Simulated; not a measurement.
# GeF+ (singlet): one geometry, many settings

Aim: run GeF+ (singlet) at one geometry under a spread of methods and options, and see what each costs and gives.

Computed with an electronic-structure code, Gaussian basis. Level: the settings change from run to run.

8 further runs of the same task are left out: 4 for a known fault of the program, 4 set aside as unsound or not needed.

### Step 1. What is computed

The geometry is a PBE0/def2-TZVP stationary point (not a proven minimum). No spin-orbit coupling is included. The filled d shell of Ge may be among the frozen orbitals whatever the setting's name suggests; the logs give the count.

2 atoms, charge 1, spin multiplicity 1.

Atoms are counted from 1 here; the program's logs count them from 0.

Bond lengths: Ge1–F2 1.676 Å.

### Step 2. CCSD on RHF/cc-pVTZ

in.yaml reads:

```yaml
crystal:
  periodic: [false, false, false]
  atoms:
    - {symbol: Ge, position_ang: [0.000000, 0.000000, 0.000000]}
    - {symbol: F, position_ang: [0.000000, 0.000000, 1.676300]}
basis:
  gaussian: {orbitals: cc-pVTZ, fitting: {mean_field: def2-universal-jkfit}, point_charges: [{charge: 0.50, position_ang: [3.933, -0.161, 0.942]}]}
total_charge: 1
magnetization: {spin_polarized: false}
correlation: {method: ccsd, electrons: outside_noble_gas, diis_vectors: 12}
scf: {lower_state_search: light}
output: {forces: true}
```

On the command line:

```bash
> dft run in.yaml --threads 1 --pin off --events-out ev --progress --plain --max-ram 2393MiB
```

Output:

```text
Functional definition: HF
  name "HF"
  cite "Fock, Z. Phys. 61, 126 (1930) doi:10.1007/BF01340294"
  parent pbe
  exchange = exact_x
  correlation = 0
343 factors; integrals over basis functions are off by at most 8.9e-1 eV
mean field evaluation 1: about -59163.7713 eV, gradient 7.7e1 eV
mean field evaluation 2: about -59164.3951 eV, gradient 7.6e1 eV
mean field evaluation 4: about -59172.8594 eV, gradient 1.2e0 eV
mean field evaluation 8: about -59172.8664 eV, gradient 1.1e-6 eV
mean field -59172.86644424 eV, -2174.5627330165 hartree, gradient 1.1e-6 eV, S^2 0.000000; 0 other end points of the search recorded, 0 dependent functions left out
15 core orbitals not correlated: weight in the atoms' cores, before any rotation towards them, 0.936 or more for the frozen orbitals, at most 0.063 for the correlated occupied ones
reference -59172.86644424 eV, -2174.5627330165 hartree; 5, 5 occupied and 53, 53 virtual orbitals, 343 factors
second order -8.75724178 eV of doubles, -0.00000000 eV of singles
cycle   1  -8.57845287 eV  change    1.8e-1 eV  update   9.6e-2
cycle   2  -8.84254140 eV  change   -2.6e-1 eV  update   3.8e-2
cycle   3  -8.93828331 eV  change   -9.6e-2 eV  update   2.0e-2
cycle   4  -8.92350805 eV  change    1.5e-2 eV  update   4.6e-3
cycle   5  -8.92024306 eV  change    3.3e-3 eV  update   2.1e-3
cycle   6  -8.92163306 eV  change   -1.4e-3 eV  update   7.8e-4
cycle   7  -8.92143163 eV  change    2.0e-4 eV  update   2.6e-4
cycle   8  -8.92137452 eV  change    5.7e-5 eV  update   5.3e-5
cycle   9  -8.92140838 eV  change   -3.4e-5 eV  update   1.9e-5
cycle  10  -8.92141077 eV  change   -2.4e-6 eV  update   4.6e-6
the calculation of the forces begins
Total energy: -59181.78785502 eV, -2174.8905888153 hartree
Atom 0 at     0.000000     0.000000     0.000000 Å, force    -0.509014     0.020837    -0.041085 eV/Å
Atom 1 at     0.000000     0.000000     1.676300 Å, force     0.083572    -0.003421    -0.096434 eV/Å
Dipole moment:    -0.078629     0.003219    -0.626650 e Å
```

It took 1.8 s on 1 thread of Arm Neoverse V1, shared host.

From the report: correlation -8.9214 eV; T1 0.020; largest double amplitude 0.09.

### Step 3. MP2 on RHF/cc-pVDZ

in.yaml reads:

```yaml
crystal:
  periodic: [false, false, false]
  atoms:
    - {symbol: Ge, position_ang: [0.000000, 0.000000, 0.000000]}
    - {symbol: F, position_ang: [0.000000, 0.000000, 1.676300]}
basis:
  gaussian: {orbitals: cc-pVDZ}
total_charge: 1
magnetization: {spin_polarized: false}
hamiltonian: {pseudopotentials: {relativity: scalar}}
correlation: {method: mp2, electrons: outside_noble_gas}
output: {forces: true}
```

Launched as before.

Output:

```text
Functional definition: HF
  name "HF"
  cite "Fock, Z. Phys. 61, 126 (1930) doi:10.1007/BF01340294"
  parent pbe
  exchange = exact_x
  correlation = 0
460 factors; integrals over basis functions are off by at most 9.0e-4 eV
mean field evaluation 1: about -59630.8654 eV, gradient 7.0e1 eV
mean field evaluation 2: about -59630.9587 eV, gradient 6.9e1 eV
mean field evaluation 4: about -59639.4287 eV, gradient 3.5e0 eV
mean field evaluation 8: about -59639.5307 eV, gradient 3.5e-1 eV
mean field -59639.53144180 eV, -2191.7123553600 hartree, gradient 5.8e-6 eV, S^2 0.000000; 0 other end points of the search recorded, 0 dependent functions left out
15 core orbitals not correlated: weight in the atoms' cores, before any rotation towards them, 0.946 or more for the frozen orbitals, at most 0.053 for the correlated occupied ones
reference -59639.53144180 eV, -2191.7123553600 hartree; 5, 5 occupied and 21, 21 virtual orbitals, 460 factors
second order -6.77269725 eV of doubles, -0.00000000 eV of singles
the calculation of the forces begins
mean field evaluation 16: about -59639.4867 eV, gradient 8.6e-1 eV
Total energy: -59646.30413905 eV, -2191.9612473932 hartree
Relativity: scalar
Atom 0 at     0.000000     0.000000     0.000000 Å, force    -0.000000    -0.000000    -1.069347 eV/Å
Atom 1 at     0.000000     0.000000     1.676300 Å, force     0.000000     0.000000     1.069347 eV/Å
Dipole moment:     0.000000     0.000000    -0.589475 e Å
```

It took 0.78 s on 1 thread of Arm Neoverse V1, shared host.

### Step 4. CISD/cc-pVDZ

in.yaml reads:

```yaml
crystal:
  periodic: [false, false, false]
  atoms:
    - {symbol: Ge, position_ang: [0.000000, 0.000000, 0.000000]}
    - {symbol: F, position_ang: [0.000000, 0.000000, 1.676300]}
basis:
  gaussian: {orbitals: cc-pVDZ, point_charges: [{charge: 1.00, position_ang: [3.974, -0.520, -0.068]}]}
total_charge: 1
correlation: {active_space: {ras: {orbitals: [10, 0, 21], electrons: 20, max_holes: 2, max_particles: 2}, fixed_orbitals: true}}
output: {forces: true}
```

Launched as before.

Output:

```text
Functional definition: HF
  name "HF"
  cite "Fock, Z. Phys. 61, 126 (1930) doi:10.1007/BF01340294"
  parent pbe
  exchange = exact_x
  correlation = 0
460 factors; integrals over basis functions are off by at most 9.0e-4 eV
mean field evaluation 1: about -59159.2698 eV, gradient 7.0e1 eV
mean field evaluation 2: about -59159.3659 eV, gradient 6.9e1 eV
mean field evaluation 4: about -59167.8226 eV, gradient 3.6e0 eV
mean field evaluation 8: about -59167.9268 eV, gradient 3.6e-1 eV
mean field -59167.92756809 eV, -2174.3812326657 hartree, gradient 5.1e-6 eV, S^2 0.000000; 0 other end points of the search recorded, 0 dependent functions left out
reference -59167.92756809 eV, -2174.3812326657 hartree; 20, 20 occupied and 21, 21 virtual orbitals, 460 factors
state -59174.89421381 eV, -2174.6372521738 hartree
the calculation of the forces begins
mean field evaluation 16: about -59167.9276 eV, gradient 5.1e-6 eV
Total energy: -59174.89421381 eV, -2174.6372521738 hartree
Atom 0 at     0.000000     0.000000     0.000000 Å, force    -0.951509     0.124505    -0.803979 eV/Å
Atom 1 at     0.000000     0.000000     1.676300 Å, force     0.065384    -0.008556     0.791561 eV/Å
Dipole moment:    -0.156496     0.020478    -0.607874 e Å
```

Run time: 2.9 s. Hardware: 1 thread of Arm Neoverse V1, shared host.

From the report: 63,421 determinants.

### Step 5. CASCI(6,4)/STO-3G

in.yaml reads:

```yaml
crystal:
  periodic: [false, false, false]
  atoms:
    - {symbol: Ge, position_ang: [0.000000, 0.000000, 0.000000]}
    - {symbol: F, position_ang: [0.000000, 0.000000, 1.676300]}
basis:
  gaussian: {orbitals: STO-3G}
total_charge: 1
hamiltonian: {pseudopotentials: {relativity: scalar}}
correlation: {active_space: {window: {electrons: 6, orbitals: 4}, fixed_orbitals: true}}
```

Same command.

Output:

```text
Functional definition: HF
  name "HF"
  cite "Fock, Z. Phys. 61, 126 (1930) doi:10.1007/BF01340294"
  parent pbe
  exchange = exact_x
  correlation = 0
247 factors; integrals over basis functions are off by at most 3.0e-5 eV
mean field evaluation 1: about -58946.6976 eV, gradient 2.9e1 eV
mean field evaluation 2: about -58946.7325 eV, gradient 2.9e1 eV
mean field evaluation 4: about -58952.1346 eV, gradient 2.1e0 eV
mean field evaluation 8: about -58952.1840 eV, gradient 3.7e-2 eV
mean field -58952.18401837 eV, -2166.4528034495 hartree, gradient 2.2e-6 eV, S^2 0.000000; 0 other end points of the search recorded, 0 dependent functions left out
reference -58952.18401837 eV, -2166.4528034495 hartree; 20, 20 occupied and 3, 3 virtual orbitals, 247 factors
state -58952.43800858 eV, -2166.4621374178 hartree
WARN: the results are in doubt because the space or a class takes a part of the degenerate orbitals at -3.9440 eV
Total energy: -58952.43800858 eV, -2166.4621374178 hartree
Relativity: scalar
In doubt: the space or a class takes a part of the degenerate orbitals at -3.9440 eV
```

Run time: 0.12 s. Hardware: 1 thread of Arm Neoverse V1, shared host.

From the report: 6 determinants; active occupations 2.00, 1.99, 1.98, 0.03. The program marks this result as in doubt; its last lines say why.

### Step 6. CCSDT(Q) on RHF/STO-3G

in.yaml reads:

```yaml
crystal:
  periodic: [false, false, false]
  atoms:
    - {symbol: Ge, position_ang: [0.000000, 0.000000, 0.000000]}
    - {symbol: F, position_ang: [0.000000, 0.000000, 1.676300]}
basis:
  gaussian: {orbitals: STO-3G}
total_charge: 1
magnetization: {spin_polarized: false}
correlation: {method: ccsdt_q, electrons: outside_noble_gas}
scf: {lower_state_search: full}
```

Launched as before.

Output:

```text
Functional definition: HF
  name "HF"
  cite "Fock, Z. Phys. 61, 126 (1930) doi:10.1007/BF01340294"
  parent pbe
  exchange = exact_x
  correlation = 0
291 factors; integrals over basis functions are off by at most 6.1e-8 eV
mean field evaluation 1: about -58487.6205 eV, gradient 2.9e1 eV
mean field evaluation 2: about -58487.6567 eV, gradient 2.9e1 eV
mean field evaluation 4: about -58493.0313 eV, gradient 2.1e0 eV
mean field evaluation 8: about -58493.0807 eV, gradient 1.3e-3 eV
mean field evaluation 16: about -58493.0477 eV, gradient 3.0e-1 eV
mean field -58493.08067377 eV, -2149.5810667271 hartree, gradient 1.7e-6 eV, S^2 0.000000; 0 other end points of the search recorded, 0 dependent functions left out
15 core orbitals not correlated, not the lowest: weight in the atoms' cores, before any rotation towards them, 0.961 or more for the frozen orbitals, at most 0.020 for the correlated occupied ones
reference -58493.08067377 eV, -2149.5810667271 hartree; 5, 5 occupied and 3, 3 virtual orbitals, 291 factors
second order -1.89699211 eV of doubles, -0.00000000 eV of singles
cycle   1  -1.71380426 eV  change    1.8e-1 eV  update   1.8e-1
cycle   2  -2.23668970 eV  change   -5.2e-1 eV  update   1.7e-1
cycle   3  -2.47235094 eV  change   -2.4e-1 eV  update   5.3e-2
cycle   4  -2.48875031 eV  change   -1.6e-2 eV  update   1.6e-2
cycle   5  -2.47692986 eV  change    1.2e-2 eV  update   1.1e-2
cycle   6  -2.48468626 eV  change   -7.8e-3 eV  update   2.6e-3
cycle   7  -2.48843134 eV  change   -3.7e-3 eV  update   6.7e-4
cycle   8  -2.48604053 eV  change    2.4e-3 eV  update   4.8e-4
cycle   9  -2.48613099 eV  change   -9.0e-5 eV  update   8.9e-5
cycle  10  -2.48623598 eV  change   -1.0e-4 eV  update   2.4e-5
cycle  11  -2.48619541 eV  change    4.1e-5 eV  update   1.4e-5
cycle  12  -2.48619735 eV  change   -1.9e-6 eV  update   4.2e-6
cycle  13  -2.48619826 eV  change   -9.1e-7 eV  update   1.4e-6
cycle  14  -2.48619799 eV  change    2.7e-7 eV  update   3.5e-7
perturbative correction -0.07387356 eV, -0.0027148034 hartree
Total energy: -58495.64074533 eV, -2149.6751476215 hartree
```

Run time: 0.45 s. Hardware: 1 thread of Arm Neoverse V1, shared host.

From the report: correlation -2.5601 eV; T1 0.041; largest double amplitude 0.09.

### Step 7. CISD/6-31G

in.yaml reads:

```yaml
crystal:
  periodic: [false, false, false]
  atoms:
    - {symbol: Ge, position_ang: [0.000000, 0.000000, 0.000000]}
    - {symbol: F, position_ang: [0.000000, 0.000000, 1.676300]}
basis:
  gaussian: {orbitals: 6-31G, fitting: {mean_field: def2-universal-jkfit}}
total_charge: 1
correlation: {active_space: {ras: {orbitals: [5, 0, 18], electrons: 10, max_holes: 2, max_particles: 2}, fixed_orbitals: true}}
scf: {lower_state_search: off}
```

Same command.

Output:

```text
Functional definition: HF
  name "HF"
  cite "Fock, Z. Phys. 61, 126 (1930) doi:10.1007/BF01340294"
  parent pbe
  exchange = exact_x
  correlation = 0
these checks for a lower state are left out or cut short: stability, starts, cluster_reference, orbital_swaps, neighbouring_geometries, increment
343 factors; integrals over basis functions are off by at most 3.6e-3 eV
mean field evaluation 1: about -59154.0653 eV, gradient 6.9e1 eV
mean field evaluation 2: about -59153.9014 eV, gradient 7.3e1 eV
mean field evaluation 4: about -59162.5809 eV, gradient 1.3e0 eV
mean field evaluation 8: about -59162.5887 eV, gradient 1.7e-6 eV
mean field -59162.58871400 eV, -2174.1850333964 hartree, gradient 1.7e-6 eV, S^2 0.000000; 0 other end points of the search recorded, 0 dependent functions left out
reference -59162.58871400 eV, -2174.1850333964 hartree; 20, 20 occupied and 18, 18 virtual orbitals, 343 factors
state -59167.00710206 eV, -2174.3474061630 hartree
Total energy: -59167.00710206 eV, -2174.3474061630 hartree
Checks for a lower state left out: stability, starts, cluster_reference, orbital_swaps, neighbouring_geometries, increment
```

Wall time 0.72 s (1 thread of Arm Neoverse V1, shared host).

From the report: 3,203 determinants.

### Step 8. CISD/6-31G

in.yaml reads:

```yaml
crystal:
  periodic: [false, false, false]
  atoms:
    - {symbol: Ge, position_ang: [0.000000, 0.000000, 0.000000]}
    - {symbol: F, position_ang: [0.000000, 0.000000, 1.676300]}
basis:
  gaussian: {orbitals: 6-31G}
total_charge: 1
correlation: {active_space: {ras: {orbitals: [5, 0, 18], electrons: 10, max_holes: 2, max_particles: 2}, fixed_orbitals: true}}
scf: {lower_state_search: full}
```

Same command.

Output:

```text
Functional definition: HF
  name "HF"
  cite "Fock, Z. Phys. 61, 126 (1930) doi:10.1007/BF01340294"
  parent pbe
  exchange = exact_x
  correlation = 0
330 factors; integrals over basis functions are off by at most 6.1e-4 eV
mean field evaluation 1: about -59154.0975 eV, gradient 6.9e1 eV
mean field evaluation 2: about -59154.1111 eV, gradient 6.9e1 eV
mean field evaluation 4: about -59162.5291 eV, gradient 4.2e0 eV
mean field evaluation 8: about -59162.5917 eV, gradient 1.6e-1 eV
mean field -59162.59192981 eV, -2174.1851515754 hartree, gradient 1.8e-6 eV, S^2 0.000000; 0 other end points of the search recorded, 0 dependent functions left out
reference -59162.59192981 eV, -2174.1851515754 hartree; 20, 20 occupied and 18, 18 virtual orbitals, 330 factors
state -59167.01019857 eV, -2174.3475199577 hartree
Total energy: -59167.01019857 eV, -2174.3475199577 hartree
```

Run time: 0.84 s. Hardware: 1 thread of Arm Neoverse V1, shared host.

From the report: 3,203 determinants.

### Step 9. CASSCF(4,6)/6-31G

in.yaml reads:

```yaml
crystal:
  periodic: [false, false, false]
  atoms:
    - {symbol: Ge, position_ang: [0.000000, 0.000000, 0.000000]}
    - {symbol: F, position_ang: [0.000000, 0.000000, 1.676300]}
basis:
  gaussian: {orbitals: 6-31G}
total_charge: 1
hamiltonian: {pseudopotentials: {relativity: scalar}}
correlation: {active_space: {window: {electrons: 4, orbitals: 6}}}
accuracy: high
output: {forces: true}
```

The command is unchanged.

Output:

```text
Functional definition: HF
  name "HF"
  cite "Fock, Z. Phys. 61, 126 (1930) doi:10.1007/BF01340294"
  parent pbe
  exchange = exact_x
  correlation = 0
574 factors; integrals over basis functions are off by at most 8.6e-9 eV
mean field evaluation 1: about -59629.0617 eV, gradient 7.0e1 eV
mean field evaluation 2: about -59629.1902 eV, gradient 6.9e1 eV
mean field evaluation 4: about -59637.4682 eV, gradient 4.2e0 eV
mean field evaluation 8: about -59637.5941 eV, gradient 2.4e-1 eV
mean field evaluation 16: about -59637.5944 eV, gradient 1.6e-7 eV
mean field -59637.59442007 eV, -2191.6411711242 hartree, gradient 1.0e-8 eV, S^2 0.000000; 0 other end points of the search recorded, 0 dependent functions left out
reference -59637.59442007 eV, -2191.6411711242 hartree; 20, 20 occupied and 18, 18 virtual orbitals, 574 factors
state -59639.16634511 eV, -2191.6989383038 hartree
the orbitals are reached from a further start. From the first start the search ends at -59638.84338072 eV, -2191.6870695817 hartree
the calculation of the forces begins
Total energy: -59639.16634511 eV, -2191.6989383038 hartree
Relativity: scalar
Atom 0 at     0.000000     0.000000     0.000000 Å, force    -0.000000    -0.000000    -1.968706 eV/Å
Atom 1 at     0.000000     0.000000     1.676300 Å, force     0.000000     0.000000     1.968706 eV/Å
Dipole moment:    -0.000000    -0.000000    -0.687083 e Å
```

Wall time 3.6 s (1 thread of Arm Neoverse V1, shared host).

From the report: 225 determinants; active occupations 1.98, 1.97, 0.03, 0.02, 0.00, 0.00.

### Step 10. CASCI(4,3)/STO-3G

in.yaml reads:

```yaml
crystal:
  periodic: [false, false, false]
  atoms:
    - {symbol: Ge, position_ang: [0.000000, 0.000000, 0.000000]}
    - {symbol: F, position_ang: [0.000000, 0.000000, 1.676300]}
basis:
  gaussian: {orbitals: STO-3G}
total_charge: 1
hamiltonian: {pseudopotentials: {relativity: scalar}}
correlation: {active_space: {window: {electrons: 4, orbitals: 3}, fixed_orbitals: true}}
output: {forces: true}
```

Launched as before.

Output:

```text
Functional definition: HF
  name "HF"
  cite "Fock, Z. Phys. 61, 126 (1930) doi:10.1007/BF01340294"
  parent pbe
  exchange = exact_x
  correlation = 0
247 factors; integrals over basis functions are off by at most 3.0e-5 eV
mean field evaluation 1: about -58946.6976 eV, gradient 2.9e1 eV
mean field evaluation 2: about -58946.7325 eV, gradient 2.9e1 eV
mean field evaluation 4: about -58952.1346 eV, gradient 2.1e0 eV
mean field evaluation 8: about -58952.1840 eV, gradient 3.7e-2 eV
mean field -58952.18401837 eV, -2166.4528034495 hartree, gradient 2.2e-6 eV, S^2 0.000000; 0 other end points of the search recorded, 0 dependent functions left out
reference -58952.18401837 eV, -2166.4528034495 hartree; 20, 20 occupied and 3, 3 virtual orbitals, 247 factors
state -58952.43790196 eV, -2166.4621334994 hartree
the calculation of the forces begins
WARN: the results are in doubt because the space or a class takes a part of the degenerate orbitals at -20.8043 eV
Total energy: -58952.43790196 eV, -2166.4621334994 hartree
Relativity: scalar
Atom 0 at     0.000000     0.000000     0.000000 Å, force     0.000000    -0.000000     4.507914 eV/Å
Atom 1 at     0.000000     0.000000     1.676300 Å, force    -0.000000     0.000000    -4.507914 eV/Å
Dipole moment:    -0.000000    -0.000000    -0.304664 e Å
In doubt: the space or a class takes a part of the degenerate orbitals at -20.8043 eV
```

Run time: 0.21 s. Hardware: 1 thread of Arm Neoverse V1, shared host.

From the report: 5 determinants; active occupations 1.99, 1.98, 0.03. Mind the lines of doubt at the end of the log.

### Step 11. The runs in one table

 † marks a result that the program doubts.

```csv
level,correlated,functions,energy (eV),time
CCSD on RHF/cc-pVTZ (beside a point charge),outside noble gas,73,-59181.7879,1.8 s
MP2 on RHF/cc-pVDZ (relativity set),outside noble gas,41,-59646.3041,0.78 s
CISD/cc-pVDZ (beside a point charge),valence,41,-59174.8942,2.9 s
"CASCI(6,4)/STO-3G (relativity set) †",,23,-58952.4380,0.12 s
CCSDT(Q) on RHF/STO-3G,outside noble gas,23,-58495.6407,0.45 s
CISD/6-31G,outside noble gas,38,-59167.0071,0.72 s
CISD/6-31G,outside noble gas,38,-59167.0102,0.84 s
"CASSCF(4,6)/6-31G (relativity set)",,38,-59639.1663,3.6 s
"CASCI(4,3)/STO-3G (relativity set) †",,23,-58952.4379,0.21 s
```

### Step 12. Results

| quantity | value |
| --- | --- |
| runs | 9 |
| quickest | CASCI(6,4)/STO-3G (relativity set) †, 0.12 s |
| slowest | CASSCF(4,6)/6-31G (relativity set), 3.6 s |

Total energies in different bases, with other cores or another treatment of relativity can't be set against each other. CASSCF(4,6)/6-31G (relativity set) took 30 times as long as CASCI(6,4)/STO-3G (relativity set) †; the jobs differ in more than the method.
